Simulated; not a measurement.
# Rb2S3: a S vacancy

What does a S vacancy do to the electrons of Rb2S3? The defect is relaxed in a supercell and its densities are compared with the perfect crystal's.

Program: an electronic-structure code. Level of theory: DFT PBE, scalar-relativistic, plane waves, PAW. These are calculated values, not measurements.

### Step 1. The starting structure

Symmetry: Cmc2_1, No. 36, orthorhombic system. The conventional cell has a = 7.513 Å, b = 10.375 Å, c = 7.769 Å, α = 90.00°, β = 90.00°, γ = 90.00°. Around Rb (site symmetry m) lie 7 S at 3.39 to 3.50 Å and 1 Rb at 3.79 Å. Around Rb (site symmetry m) lie 7 S at 3.23 to 3.50 Å. S (site symmetry 1) has 1 S at 2.10 Å as nearest neighbours. S (site symmetry m) has 2 S at 2.10 Å as nearest neighbours.

Structure file:

```
CELL_PARAMETERS angstrom
0.00000 10.37500 7.76900
0.00000 -10.37500 7.76900
7.51300 0.00000 -7.76900
ATOMIC_POSITIONS crystal
Rb 0.62665 0.55665 0.50000
Rb 0.12665 0.05665 0.50000
Rb 0.12665 0.55665 0.00000
Rb 0.62665 0.05665 0.00000
Rb 0.30665 0.37665 0.50000
Rb 0.80665 0.87665 0.50000
Rb 0.80665 0.37665 0.00000
Rb 0.30665 0.87665 0.00000
Rb 0.53290 0.92800 0.50000
Rb 0.03290 0.42800 0.50000
Rb 0.03290 0.92800 0.00000
Rb 0.53290 0.42800 0.00000
Rb 0.67800 0.28290 0.50000
Rb 0.17800 0.78290 0.50000
Rb 0.17800 0.28290 0.00000
Rb 0.67800 0.78290 0.00000
S 0.45605 0.61735 0.22420
S 0.95605 0.11735 0.22420
S 0.95605 0.61735 0.72420
S 0.45605 0.11735 0.72420
S 0.64315 0.48185 0.77580
S 0.14315 0.98185 0.77580
S 0.14315 0.48185 0.27580
S 0.64315 0.98185 0.27580
S 0.73185 0.89315 0.77580
S 0.23185 0.39315 0.77580
S 0.23185 0.89315 0.27580
S 0.73185 0.39315 0.27580
S 0.36735 0.20605 0.22420
S 0.86735 0.70605 0.22420
S 0.86735 0.20605 0.72420
S 0.36735 0.70605 0.72420
S 0.39735 0.10265 0.50000
S 0.89735 0.60265 0.50000
S 0.89735 0.10265 0.00000
S 0.39735 0.60265 0.00000
S 0.35265 0.64735 0.50000
S 0.85265 0.14735 0.50000
S 0.85265 0.64735 0.00000
S 0.35265 0.14735 0.00000
```

The runs take a perfect supercell of 40 atoms; the defect goes to fractional position (0.456, 0.617, 0.224).

### Step 2. The perfect supercell

File input.yaml:

```yaml
crystal:
  lattice:
    - [0.0, 10.375, 7.769]
    - [0.0, -10.375, 7.769]
    - [7.513, 0.0, -7.769]
  atoms:
    - { symbol: Rb, position: [0.62665, 0.55665, 0.5] }
    - { symbol: Rb, position: [0.12665, 0.05665, 0.5] }
    - { symbol: Rb, position: [0.12665, 0.55665, 1.0] }
    - { symbol: Rb, position: [0.62665, 0.05665, 0.0] }
    - { symbol: Rb, position: [0.30665, 0.37665, 0.5] }
    - { symbol: Rb, position: [0.80665, 0.87665, 0.5] }
    - { symbol: Rb, position: [0.80665, 0.37665, 0.0] }
    - { symbol: Rb, position: [0.30665, 0.87665, 1.0] }
    - { symbol: Rb, position: [0.5329, 0.928, 0.5] }
    - { symbol: Rb, position: [0.0329, 0.428, 0.5] }
    - { symbol: Rb, position: [0.0329, 0.928, 0.0] }
    - { symbol: Rb, position: [0.5329, 0.428, 0.0] }
    - { symbol: Rb, position: [0.678, 0.2829, 0.5] }
    - { symbol: Rb, position: [0.178, 0.7829, 0.5] }
    - { symbol: Rb, position: [0.178, 0.2829, 0.0] }
    - { symbol: Rb, position: [0.678, 0.7829, 0.0] }
    - { symbol: S, position: [0.45605, 0.61735, 0.2242] }
    - { symbol: S, position: [0.95605, 0.11735, 0.2242] }
    - { symbol: S, position: [0.95605, 0.61735, 0.7242] }
    - { symbol: S, position: [0.45605, 0.11735, 0.7242] }
    - { symbol: S, position: [0.64315, 0.48185, 0.7758] }
    - { symbol: S, position: [0.14315, 0.98185, 0.7758] }
    - { symbol: S, position: [0.14315, 0.48185, 0.2758] }
    - { symbol: S, position: [0.64315, 0.98185, 0.2758] }
    - { symbol: S, position: [0.73185, 0.89315, 0.7758] }
    - { symbol: S, position: [0.23185, 0.39315, 0.7758] }
    - { symbol: S, position: [0.23185, 0.89315, 0.2758] }
    - { symbol: S, position: [0.73185, 0.39315, 0.2758] }
    - { symbol: S, position: [0.36735, 0.20605, 0.2242] }
    - { symbol: S, position: [0.86735, 0.70605, 0.2242] }
    - { symbol: S, position: [0.86735, 0.20605, 0.7242] }
    - { symbol: S, position: [0.36735, 0.70605, 0.7242] }
    - { symbol: S, position: [0.39735, 0.10265, 0.5] }
    - { symbol: S, position: [0.89735, 0.60265, 0.5] }
    - { symbol: S, position: [0.89735, 0.10265, 0.0] }
    - { symbol: S, position: [0.39735, 0.60265, 0.0] }
    - { symbol: S, position: [0.35265, 0.64735, 0.5] }
    - { symbol: S, position: [0.85265, 0.14735, 0.5] }
    - { symbol: S, position: [0.85265, 0.64735, 0.0] }
    - { symbol: S, position: [0.35265, 0.14735, 0.0] }
basis:
  ecutwfc: 420
  fft_grid_basis: typed
kpoints:
  mp_grid: { grid: [2, 2, 2] }
hamiltonian:
  xc: pbe
scf:
  occupations: { method: gaussian, width: 0.05 }
output:
  forces: true
  stress: false
  eigenvalues: true
  bader: false
  write_density: true
  volumetric_format: npy
```

Launch:

```console
$ dft run input.yaml --threads 4 --pin off --max-ram 10240MiB --backend cpu --events-out ev --progress --plain --runs-dir out
```

The log of the run, shortened:

```text
Warning: RAYON_NUM_THREADS=4 ignored (pool sized by the plan → 4); use --threads N
[...]
Pseudopotentials: kind: paw
Pseudopotential: Rb, paw, valence charge 9, recommended cutoff 420 eV (normal), Rb.paw
Pseudopotential: S, paw, valence charge 6, recommended cutoff 420 eV (normal), S.paw
Functional definition: PBE
[...]
Crystal: 40 atoms, lattice volume = 1211.146 Å³
Basis set: ecut = 420 eV, 23683 PW (Γ), exchange–correlation on 180×180×150 points (8 copies of the dense FFT grid, shifted against one another)
Bands: 184, of which v1, the nominal top of the filled ones, is band 144 counted from 1 (143 counted from 0)
Symmetry: 16 space group operations
Space group: Cmc21 (ITA 36), of the structure as read, at distance tolerance 1.1e-4 Å
[...]
SCF iter   7: F=-73958.806992 eV  HF=-73958.806992 eV  |F-HF|=2.21e-8  |Δ(HF+E_count)|=   2.33e-7  Δρ=1.10e-6  dr2=2.40e-8  ethr=3.47e-11  ⟨swp⟩=10.4  Hψ=3730  notcnv=0
[...]
SCF converged after 7 iterations
Free energy (F): -73958.806992 eV
[...]
E sigma→0 (E₀):  -73958.806992 eV
Fermi energy:    5.119336 eV
[...]
--- Forces (eV/Å), atoms counted from 1 ---
  atom   1  Rb     0.00000000     0.04174847     0.03678208
  atom   2  Rb     0.00000000     0.04174847     0.03678208
  atom   3  Rb     0.00000000     0.04174847     0.03678208
  atom   4  Rb     0.00000000     0.04174847     0.03678208
  atom   5  Rb     0.00000000    -0.04174847     0.03678208
  atom   6  Rb     0.00000000    -0.04174847     0.03678208
  atom   7  Rb     0.00000000    -0.04174847     0.03678208
  atom   8  Rb     0.00000000    -0.04174847     0.03678208
[...]
--- Band table (eV; the first three rows and the last of 5) ---
[...]
```

Run time: 17 s. Hardware: 4 threads of Arm Neoverse V1, shared host; peak memory 4.5 GiB.

(Continued in part 2 of 4.)
